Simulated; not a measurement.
# C: relaxing cell and atoms, phonons and elastic constants

The task, for C: 3 runs in a chain (relaxing cell and atoms, phonons and elastic constants).

Computed with an electronic-structure code (DFT LDA, scalar-relativistic, plane waves, PAW, unless a step's input says otherwise).

**The experiment to reproduce.**

From “Orientation Dependence of Cathodoluminescence and Photoluminescence Spectroscopy of Defects in Chemical-Vapor-Deposited Diamond Microcrystal”, 2020, pmc:7730111, for a bulk crystal of C at 300 K: Raman line 1330.6 cm⁻¹.

“Equation of state of cubic boron nitride at high pressures and temperatures”, 2007, arxiv:cond-mat/0702656 quotes, for a bulk crystal of C: bulk modulus 444.8 ± 0.8 GPa.

“Characterization of the Materials Synthesized by High Pressure-High Temperature Treatment of a Polymer Derived t-BC2N Ceramic”, 2011, pmc:5448883 quotes, for a powder of C: lattice constant a 3.567 Å.

The results are compared with them further down.

## (1) Starting point

It takes space group Fd-3m (No. 227, cubic). The conventional cell has a = 3.567 Å, b = 3.567 Å, c = 3.567 Å, α = 90.00°, β = 90.00°, γ = 90.00°. C (site symmetry -43m) is surrounded by 4 C at 1.54 Å.

As a file:

```
CELL_PARAMETERS angstrom
0.00000 1.78350 1.78350
1.78350 0.00000 1.78350
1.78350 1.78350 0.00000
ATOMIC_POSITIONS crystal
C 0.00000 0.00000 0.00000
C 0.25000 0.25000 0.25000
```

## (2) Relaxing cell and atoms: C, no spin

input.yaml

```yaml
crystal:
  lattice:
    - [0.0, 1.7835, 1.7835]
    - [1.7835, 0.0, 1.7835]
    - [1.7835, 1.7835, 0.0]
  atoms:
    - { symbol: C, position: [0.0, 0.0, 0.0] }
    - { symbol: C, position: [0.25, 0.25, 0.25] }
scf:
  occupations: { method: fixed }
output:
  forces: true
  stress: true
  eigenvalues: true
hamiltonian:
  xc: lda
kpoints:
  mp_grid: { grid: [10, 10, 10] }
relax:
  f_tol: 0.002
  cell: { stress_tol: 0.02 }
```

Launch:

```console
$ dft run input.yaml --threads 2 --pin off --max-ram 6144MiB --backend cpu --events-out ev --progress --plain --runs-dir out
```

Output:

```text
Engine: dft, x86_64-unknown-linux-gnu
Pseudopotentials: kind: paw
Pseudopotential: C, paw, valence charge 4, recommended cutoff 420 eV (normal), C.paw
Functional definition: SPW92
  exchange = slater_x
  correlation = pw_c
Crystal: 2 atoms, lattice volume = 11.346 Å³
Basis set: ecut = 420 eV, 229 PW (Γ)
Bands: 8, of which v1, the nominal top of the filled ones, is band 4 counted from 1 (3 counted from 0)
Symmetry: 48 space group operations
Space group: Fd-3m (ITA 227), of the structure as read, at distance tolerance 2.2e-5 Å
k-points: 47 of 1000
Non-local potential: C, projectors of the file, l = 0: 2, l = 1: 2, l = 2: 1
PAW form: soft (Blöchl's): semilocal exchange-correlation on the pseudo side does not see the compensation charge
PAW frozen core: C, regenerated for the run's functional, and the local potential with it (the file was generated under x = pbe(κ = 0.804, μ = 0.2195149727645171), c = pbe(β = 0.06672455060314922))
PAW one-centre angular grid: C, 110 points (default); XC on 64 Gauss nodes
Initial density: superposition of atomic densities (neutral atoms: chi_scale 0, normalization atom), corrected by the library's trained network
Initial wavefunctions: pseudopotential atomic-orbital guess
Functional: x = slater, c = lda
SCF iter   1: F=—  HF=-485.971624 eV  |F-HF|=—  |Δ(HF+E_count)|=         —  Δρ=7.10e-3  dr2=1.97e-3  ethr=1.77e-3  ⟨swp⟩=3.9  Hψ=2240  notcnv=0  defer=70
preconditioner: auto → none  [insulator: Δε(μ)=4.135 eV  Ē_g=19.477 eV  n_scr=0 (ndim 8)  ℏωp=31.2 eV  f_vac=0.000  ε∞_Penn≈3.6]
SCF iter   2: F=—  HF=-485.971088 eV  |F-HF|=—  |Δ(HF+E_count)|=   5.36e-4  Δρ=3.36e-3  dr2=4.36e-4  ethr=2.47e-5  ⟨swp⟩=1.4  Hψ=772  notcnv=0  defer=74
SCF iter   3: F=—  HF=-485.970966 eV  |F-HF|=—  |Δ(HF+E_count)|=   1.22e-4  Δρ=7.81e-5  dr2=5.68e-7  ethr=5.46e-6  ⟨swp⟩=2.0  Hψ=462  notcnv=0  defer=90
SCF iter   4: F=—  HF=-485.970967 eV  |F-HF|=—  |Δ(HF+E_count)|=   7.86e-7  Δρ=2.89e-5  dr2=4.44e-8  ethr=7.10e-9  ⟨swp⟩=2.7  Hψ=554  notcnv=0
iter 5 did not close the SCF: its close was put off for the readings that it lacked (scf_convergence_deferred on its scf_iter line)
SCF iter   5: F=-485.970967 eV  HF=-485.970967 eV  |F-HF|=5.81e-10  |Δ(HF+E_count)|=   4.16e-9  Δρ=3.31e-6  dr2=9.50e-10  ethr=5.55e-10  ⟨swp⟩=2.3  Hψ=567  notcnv=0
SCF iter   6: F=-485.970967 eV  HF=-485.970967 eV  |F-HF|=5.12e-13  |Δ(HF+E_count)|=  4.24e-10  Δρ=4.15e-7  dr2=4.25e-12  ethr=1.19e-11  ⟨swp⟩=2.7  Hψ=1723  notcnv=0
SCF 1 converged in 6 iterations: F = -485.970967 eV  dr2 = 4.25e-12
relax step   1: F+E_penalty+E_count = -485.97096697 eV  Δ(F+E_penalty+E_count) = +0.000e0 eV  max|allowed force component| = 1.966e-17 eV/Å  Δτ_max = 0.0000 Å  P = -13.205 GPa  Ω = 11.346 Å³  (6 SCF iters, dr2 threshold 1.00e-7 eV, accepted)
Crystal: 2 atoms, lattice volume = 11.142 Å³
Initial density: handed on by an earlier stage of this run
Initial wavefunctions: those handed on with the density
iter 1 solved again at ethr=3.09e-5 eV; its pass at ethr=3.10e-3 eV (dr2=2.47e-3 eV) is discarded
SCF iter   1: F=—  HF=-485.985476 eV  |F-HF|=—  |Δ(HF+E_count)|=         —  Δρ=5.04e-3  dr2=2.40e-3  ethr=3.09e-5  ⟨swp⟩=1.0  Hψ=2539  notcnv=0  defer=49
preconditioner: auto → none  [insulator: Δε(μ)=4.216 eV  Ē_g=19.752 eV  n_scr=0 (ndim 8)  ℏωp=31.5 eV  f_vac=0.000  ε∞_Penn≈3.5]
SCF iter   2: F=—  HF=-485.984523 eV  |F-HF|=—  |Δ(HF+E_count)|=   9.53e-4  Δρ=1.65e-3  dr2=2.67e-4  ethr=3.01e-5  ⟨swp⟩=3.0  Hψ=657  notcnv=0  defer=91
SCF iter   3: F=—  HF=-485.984417 eV  |F-HF|=—  |Δ(HF+E_count)|=   1.06e-4  Δρ=1.25e-4  dr2=6.27e-7  ethr=3.34e-6  ⟨swp⟩=2.3  Hψ=655  notcnv=0  defer=91
SCF iter   4: F=—  HF=-485.984419 eV  |F-HF|=—  |Δ(HF+E_count)|=   1.87e-6  Δρ=4.26e-6  dr2=7.57e-10  ethr=2.50e-9  ⟨swp⟩=5.3  Hψ=1915  notcnv=0
SCF iter   5: F=-485.984419 eV  HF=-485.984419 eV  |F-HF|=2.33e-12  |Δ(HF+E_count)|=  4.11e-10  Δρ=4.08e-7  dr2=4.13e-12  ethr=9.47e-12  ⟨swp⟩=1.0  Hψ=1128  notcnv=0
SCF 2 converged in 5 iterations: F = -485.984419 eV  dr2 = 4.13e-12
relax step   2: F+E_penalty+E_count = -485.98441897 eV  Δ(F+E_penalty+E_count) = -1.345e-2 eV  max|allowed force component| = 1.920e-16 eV/Å  Δτ_max = 0.0000 Å  P = -5.111 GPa  Ω = 11.142 Å³  energy of the carried Pulay correction = +1.695e-3 eV  (5 SCF iters, dr2 threshold 2.00e-7 eV, accepted)
Crystal: 2 atoms, lattice volume = 11.016 Å³
Basis set: ecut = 420 eV, 181 PW (Γ)
iter 1 solved again at ethr=1.23e-5 eV; its pass at ethr=3.10e-3 eV (dr2=9.81e-4 eV) is discarded
SCF iter   1: F=—  HF=-485.987835 eV  |F-HF|=—  |Δ(HF+E_count)|=         —  Δρ=3.20e-3  dr2=9.53e-4  ethr=1.23e-5  ⟨swp⟩=1.3  Hψ=2517  notcnv=0  defer=47
preconditioner: auto → none  [insulator: Δε(μ)=4.231 eV  Ē_g=19.920 eV  n_scr=0 (ndim 8)  ℏωp=31.6 eV  f_vac=0.000  ε∞_Penn≈3.5]
SCF iter   2: F=—  HF=-485.987458 eV  |F-HF|=—  |Δ(HF+E_count)|=   3.77e-4  Δρ=1.05e-3  dr2=1.06e-4  ethr=1.19e-5  ⟨swp⟩=3.0  Hψ=656  notcnv=0  defer=91
SCF iter   3: F=—  HF=-485.987416 eV  |F-HF|=—  |Δ(HF+E_count)|=   4.19e-5  Δρ=7.92e-5  dr2=2.46e-7  ethr=1.33e-6  ⟨swp⟩=2.3  Hψ=608  notcnv=0  defer=90
SCF iter   4: F=-485.987416 eV  HF=-485.987416 eV  |F-HF|=1.99e-10  |Δ(HF+E_count)|=   1.39e-7  Δρ=2.73e-6  dr2=2.79e-10  ethr=2.50e-9  ⟨swp⟩=6.0  Hψ=1982  notcnv=0
SCF 3 converged in 4 iterations: F = -485.987416 eV  dr2 = 2.79e-10
relax step   3: F+E_penalty+E_count = -485.98741597 eV  Δ(F+E_penalty+E_count) = -2.997e-3 eV  max|allowed force component| = 1.850e-16 eV/Å  Δτ_max = 0.0000 Å  P = +0.191 GPa  Ω = 11.016 Å³  energy of the carried Pulay correction = +2.749e-3 eV  (4 SCF iters, dr2 threshold 2.00e-7 eV, accepted)
Crystal: 2 atoms, lattice volume = 11.021 Å³
iter 1 solved again at ethr=1.57e-8 eV; its pass at ethr=3.10e-3 eV (dr2=1.26e-6 eV) is discarded
SCF iter   1: F=—  HF=-485.987381 eV  |F-HF|=—  |Δ(HF+E_count)|=         —  Δρ=1.15e-4  dr2=1.22e-6  ethr=1.57e-8  ⟨swp⟩=1.0  Hψ=2438  notcnv=0
preconditioner: auto → none  [insulator: Δε(μ)=4.209 eV  Ē_g=19.913 eV  n_scr=0 (ndim 8)  ℏωp=31.6 eV  f_vac=0.000  ε∞_Penn≈3.5]
SCF iter   2: F=—  HF=-485.987381 eV  |F-HF|=—  |Δ(HF+E_count)|=   4.87e-7  Δρ=3.78e-5  dr2=1.36e-7  ethr=1.53e-8  ⟨swp⟩=2.0  Hψ=559  notcnv=0
SCF iter   3: F=-485.987381 eV  HF=-485.987381 eV  |F-HF|=8.40e-11  |Δ(HF+E_count)|=   5.52e-8  Δρ=2.79e-6  dr2=3.03e-10  ethr=1.14e-9  ⟨swp⟩=5.0  Hψ=1719  notcnv=0
SCF 4 converged in 3 iterations: F = -485.987381 eV  dr2 = 3.03e-10
relax step   4: F+E_penalty+E_count = -485.98738083 eV  Δ(F+E_penalty+E_count) = +3.514e-5 eV  max|allowed force component| = 1.966e-16 eV/Å  Δτ_max = 0.0000 Å  P = -0.003 GPa  Ω = 11.021 Å³  energy of the carried Pulay correction = +2.712e-3 eV  (3 SCF iters, dr2 threshold 9.11e-8 eV, accepted)
Initial wavefunctions: pseudopotential atomic-orbital guess (no wavefunctions were taken with the density)
iter 1 solved again at ethr=2.35e-8 eV; its pass at ethr=3.10e-3 eV (dr2=1.88e-6 eV) is discarded
SCF iter   1: F=—  HF=-485.985225 eV  |F-HF|=—  |Δ(HF+E_count)|=         —  Δρ=2.48e-4  dr2=9.61e-7  ethr=2.35e-8  ⟨swp⟩=2.5  Hψ=3262  notcnv=0  defer=74
preconditioner: auto → none  [insulator: Δε(μ)=4.205 eV  Ē_g=19.914 eV  n_scr=0 (ndim 8)  ℏωp=31.6 eV  f_vac=0.000  ε∞_Penn≈3.5]
SCF iter   2: F=—  HF=-485.985225 eV  |F-HF|=—  |Δ(HF+E_count)|=   1.70e-7  Δρ=1.22e-4  dr2=2.08e-7  ethr=1.20e-8  ⟨swp⟩=1.0  Hψ=376  notcnv=0  defer=9
SCF iter   3: F=—  HF=-485.985225 eV  |F-HF|=—  |Δ(HF+E_count)|=   1.13e-7  Δρ=6.71e-6  dr2=5.90e-10  ethr=2.60e-9  ⟨swp⟩=1.9  Hψ=520  notcnv=0  defer=11
SCF iter   4: F=—  HF=-485.985225 eV  |F-HF|=—  |Δ(HF+E_count)|=  5.70e-10  Δρ=5.79e-7  dr2=8.35e-12  ethr=7.38e-12  ⟨swp⟩=1.1  Hψ=388  notcnv=0  defer=11
SCF iter   5: F=-485.985225 eV  HF=-485.985225 eV  |F-HF|=5.68e-14  |Δ(HF+E_count)|=  7.39e-13  Δρ=1.90e-8  dr2=1.26e-14  ethr=1.00e-12  ⟨swp⟩=6.2  Hψ=1804  notcnv=0
SCF 5 converged in 5 iterations: F = -485.985225 eV  dr2 = 1.26e-14
relax step   5: F+E_penalty+E_count = -485.98522539 eV  Δ(F+E_penalty+E_count) = +2.155e-3 eV  max|allowed force component| = 1.018e-16 eV/Å  Δτ_max = 0.0000 Å  P = -0.322 GPa  Ω = 11.021 Å³  stress off target by 3.22e-1 GPa  SCF on the basis re-selected at this cell (its energy is not comparable with the rows above)  (5 SCF iters)
basis re-selected at this cell: Δ(F+E_penalty+E_count) = +2.155e-3 eV, ΔP = -0.319 GPa vs the last step (what re-selecting the basis moved, of the pressure what is left beyond the Pulay correction that the steps carried, after the strain that the cell walked since its last selection, with what the two solves' SCF thresholds leave and, on support functions, any second-order correction that the steps lacked; it is no measure of the basis error at this ecutwfc). This SCF's stress stands 3.22e-1 GPa from its target on what of the cell is left free (relax.cell.stress_tol is 2.00e-2 GPa) and its largest allowed force component is 1.02e-16 eV/Å (relax.f_tol is 2.00e-3 eV/Å): not within both, so this SCF does not close the relaxation
Crystal: 2 atoms, lattice volume = 11.013 Å³
iter 1 solved again at ethr=4.43e-8 eV; its pass at ethr=3.10e-3 eV (dr2=3.54e-6 eV) is discarded
SCF iter   1: F=—  HF=-485.985295 eV  |F-HF|=—  |Δ(HF+E_count)|=         —  Δρ=1.92e-4  dr2=3.44e-6  ethr=4.43e-8  ⟨swp⟩=1.0  Hψ=2438  notcnv=0
preconditioner: auto → none  [insulator: Δε(μ)=4.208 eV  Ē_g=19.924 eV  n_scr=0 (ndim 8)  ℏωp=31.6 eV  f_vac=0.000  ε∞_Penn≈3.5]
SCF iter   2: F=—  HF=-485.985294 eV  |F-HF|=—  |Δ(HF+E_count)|=   1.36e-6  Δρ=6.30e-5  dr2=3.84e-7  ethr=4.30e-8  ⟨swp⟩=2.0  Hψ=559  notcnv=0
SCF iter   3: F=-485.985294 eV  HF=-485.985294 eV  |F-HF|=3.78e-10  |Δ(HF+E_count)|=   1.52e-7  Δρ=4.84e-6  dr2=9.12e-10  ethr=2.50e-9  ⟨swp⟩=5.0  Hψ=1907  notcnv=0
SCF 6 converged in 3 iterations: F = -485.985294 eV  dr2 = 9.12e-10
relax step   6: F+E_penalty+E_count = -485.98529395 eV  Δ(F+E_penalty+E_count) = -6.856e-5 eV  max|allowed force component| = 1.527e-16 eV/Å  Δτ_max = 0.0000 Å  P = -0.002 GPa  Ω = 11.013 Å³  energy of the carried Pulay correction = +6.103e-5 eV  (3 SCF iters, dr2 threshold 2.00e-7 eV, accepted)
iter 1 solved again at ethr=7.79e-9 eV; its pass at ethr=3.10e-3 eV (dr2=6.23e-7 eV) is discarded
SCF iter   1: F=—  HF=-485.985294 eV  |F-HF|=—  |Δ(HF+E_count)|=         —  Δρ=4.83e-6  dr2=9.16e-10  ethr=7.79e-9  ⟨swp⟩=2.5  Hψ=3281  notcnv=0  defer=74
preconditioner: auto → none  [insulator: Δε(μ)=4.207 eV  Ē_g=19.924 eV  n_scr=0 (ndim 8)  ℏωp=31.6 eV  f_vac=0.000  ε∞_Penn≈3.5]
SCF iter   2: F=—  HF=-485.985294 eV  |F-HF|=—  |Δ(HF+E_count)|=  5.01e-10  Δρ=2.33e-6  dr2=2.15e-10  ethr=1.14e-11  ⟨swp⟩=1.9  Hψ=440  notcnv=0  defer=74
SCF iter   3: F=-485.985294 eV  HF=-485.985294 eV  |F-HF|=2.27e-13  |Δ(HF+E_count)|=  1.20e-10  Δρ=1.14e-7  dr2=6.54e-13  ethr=1.00e-12  ⟨swp⟩=6.8  Hψ=2243  notcnv=0
SCF 7 converged in 3 iterations: F = -485.985294 eV  dr2 = 6.54e-13
relax step   7: F+E_penalty+E_count = -485.98529395 eV  Δ(F+E_penalty+E_count) = -5.457e-11 eV  max|allowed force component| = 1.388e-16 eV/Å  Δτ_max = 0.0000 Å  P = -0.006 GPa  Ω = 11.013 Å³  stress off target by 5.56e-3 GPa  SCF on the basis re-selected at this cell (its energy is not comparable with the rows above)  (3 SCF iters)
basis re-selected at this cell: Δ(F+E_penalty+E_count) = -5.457e-11 eV, ΔP = -0.003 GPa vs the last step (what re-selecting the basis moved, of the pressure what is left beyond the Pulay correction that the steps carried, after the strain that the cell walked since its last selection, with what the two solves' SCF thresholds leave and, on support functions, any second-order correction that the steps lacked; it is no measure of the basis error at this ecutwfc). This SCF's stress stands 5.56e-3 GPa from its target on what of the cell is left free (relax.cell.stress_tol is 2.00e-2 GPa) and its largest allowed force component is 1.39e-16 eV/Å (relax.f_tol is 2.00e-3 eV/Å): within both
SCF converged after 3 iterations
Free energy (F): -485.985294 eV
Harris-Foulkes:  -485.985294 eV  (|F-HF|=2.27e-13)
Internal energy: -485.985294 eV  (E = F + TS)
E sigma→0 (E₀):  -485.985294 eV
Fermi energy:    13.602326 eV
--- Per-component energies (eV) ---
  E_band       = 36.058931
  E_kinetic    = 186.500572
  E_local      = -122.224419  (includes V_loc(G=0)·N_el)
  E_nonlocal   = 55.778005
  E_hartree    = 26.160143
  E_xc         = -97.210410
  E_vxc        = -121.031510  (∫ρ·V_xc dr)
  E_paw        = -183.709270  (= ΣΔE_a)
  E_vpaw       = -15.284013  (= ΣTr[D̂ρ^β])
  E_aug_tail   = 0.000017  (compensation charges beyond the density's cutoff)
  E_ewald      = -351.405597
  E_core_change = 0.125665  (= ΣΔE_core)
  E_smearing   = -0.000000  (= −TS)
  E_closure    = 0.000000  (closes the sum)
  Σ components = -485.985294   (vs F -485.985294, Δ=0.00e0)
--- Forces (eV/Å), atoms counted from 1 ---
  atom   1  C     -0.00000000     0.00000000    -0.00000000
  atom   2  C      0.00000000    -0.00000000     0.00000000
  max |Σ_I F_I| component: 9.25e-17 eV/Å
--- Stress (GPa, compression-positive) ---
       -0.005561       0.000000      -0.000000
       -0.000000      -0.005561      -0.000000
       -0.000000      -0.000000      -0.005561
  P = ⅓ Tr σ = -0.0056 GPa (-0.056 kbar)
--- Band table (eV; the first three rows and the last of 47) ---
  k-point 0: bands = ["-8.1262", "13.6023", "13.6023", "13.6023", "19.2258", "19.2258", "19.2258", "27.7746"]
  k-point 1: bands = ["-7.8444", "11.8991", "13.1370", "13.1370", "19.8247", "19.8247", "20.2195", "27.9319"]
  k-point 2: bands = ["-7.0030", "8.6534", "12.2365", "12.2365", "20.9769", "20.9769", "21.5657", "28.3622"]
  k-point 46: bands = ["1.5347", "1.5347", "5.1952", "5.1952", "23.0217", "23.0217", "27.3822", "27.3822"]
--- Relaxed structure (5 steps of the walk, 5 accepted, 2 SCFs on fresh bases) ---
  F+E_penalty+E_count = -485.98529395 eV   max|allowed force component| = 1.388e-16 eV/Å   (the final SCF, on the basis selected at the relaxed cell)
  cell:  # Å, volume = 11.0134 Å³
    - [-6.448775516728522e-35, 1.7658906482261607, 1.7658906482261607]
    - [1.7658906482261607, 3.1288714177094532e-34, 1.7658906482261607]
    - [1.7658906482261607, 1.7658906482261607, 2.9776080317233615e-34]
  atoms:
    - { symbol: C, position: [7.170943951189506e-36, -8.295797904317271e-36, 4.4572337892687727e-35] }
    - { symbol: C, position: [0.25, 0.25, 0.25] }
```

Run time: 2.2 s. Hardware: 2 threads of Intel Xeon at 2.30GHz, shared host; peak memory 0.3 GiB.

Step by step:

| step | E - E(step 1) (eV/cell) | largest force component (eV/Å) | pressure (GPa) | volume (Å³) |
| --- | --- | --- | --- | --- |
| 1 | 0.0000 | 0.0000 | -13.20 | 11.35 |
| 2 | -0.0135 | 0.0000 | -5.11 | 11.14 |
| 3 | -0.0164 | 0.0000 | 0.19 | 11.02 |
| 4 | -0.0164 | 0.0000 | 0.00 | 11.02 |
| 5 | -0.0143 | 0.0000 | -0.32 | 11.02 |
| 6 | -0.0143 | 0.0000 | 0.00 | 11.01 |
| 7 | -0.0143 | 0.0000 | -0.01 | 11.01 |

Step 1 is the start. Steps 5, 7 each repeat the geometry before them on a plane-wave basis chosen anew, so the energy can jump there without any move.

Lengths and angles in the start's conventional setting:

|  | before | after | change |
| --- | --- | --- | --- |
| a (Å) | 3.567 | 3.532 | -1.0 % |
| b (Å) | 3.567 | 3.532 | -1.0 % |
| c (Å) | 3.567 | 3.532 | -1.0 % |
| volume (Å³/atom) | 5.67 | 5.51 | -2.9 % |
| shortest distance (Å) | 1.545 | 1.529 | -1.0 % |
| space group (0.01 Å) | Fd-3m | Fd-3m | same |

Forces and stress were held to the start's 48 operations: a distortion of lower symmetry was not tested.

[end of part 1 of 2]
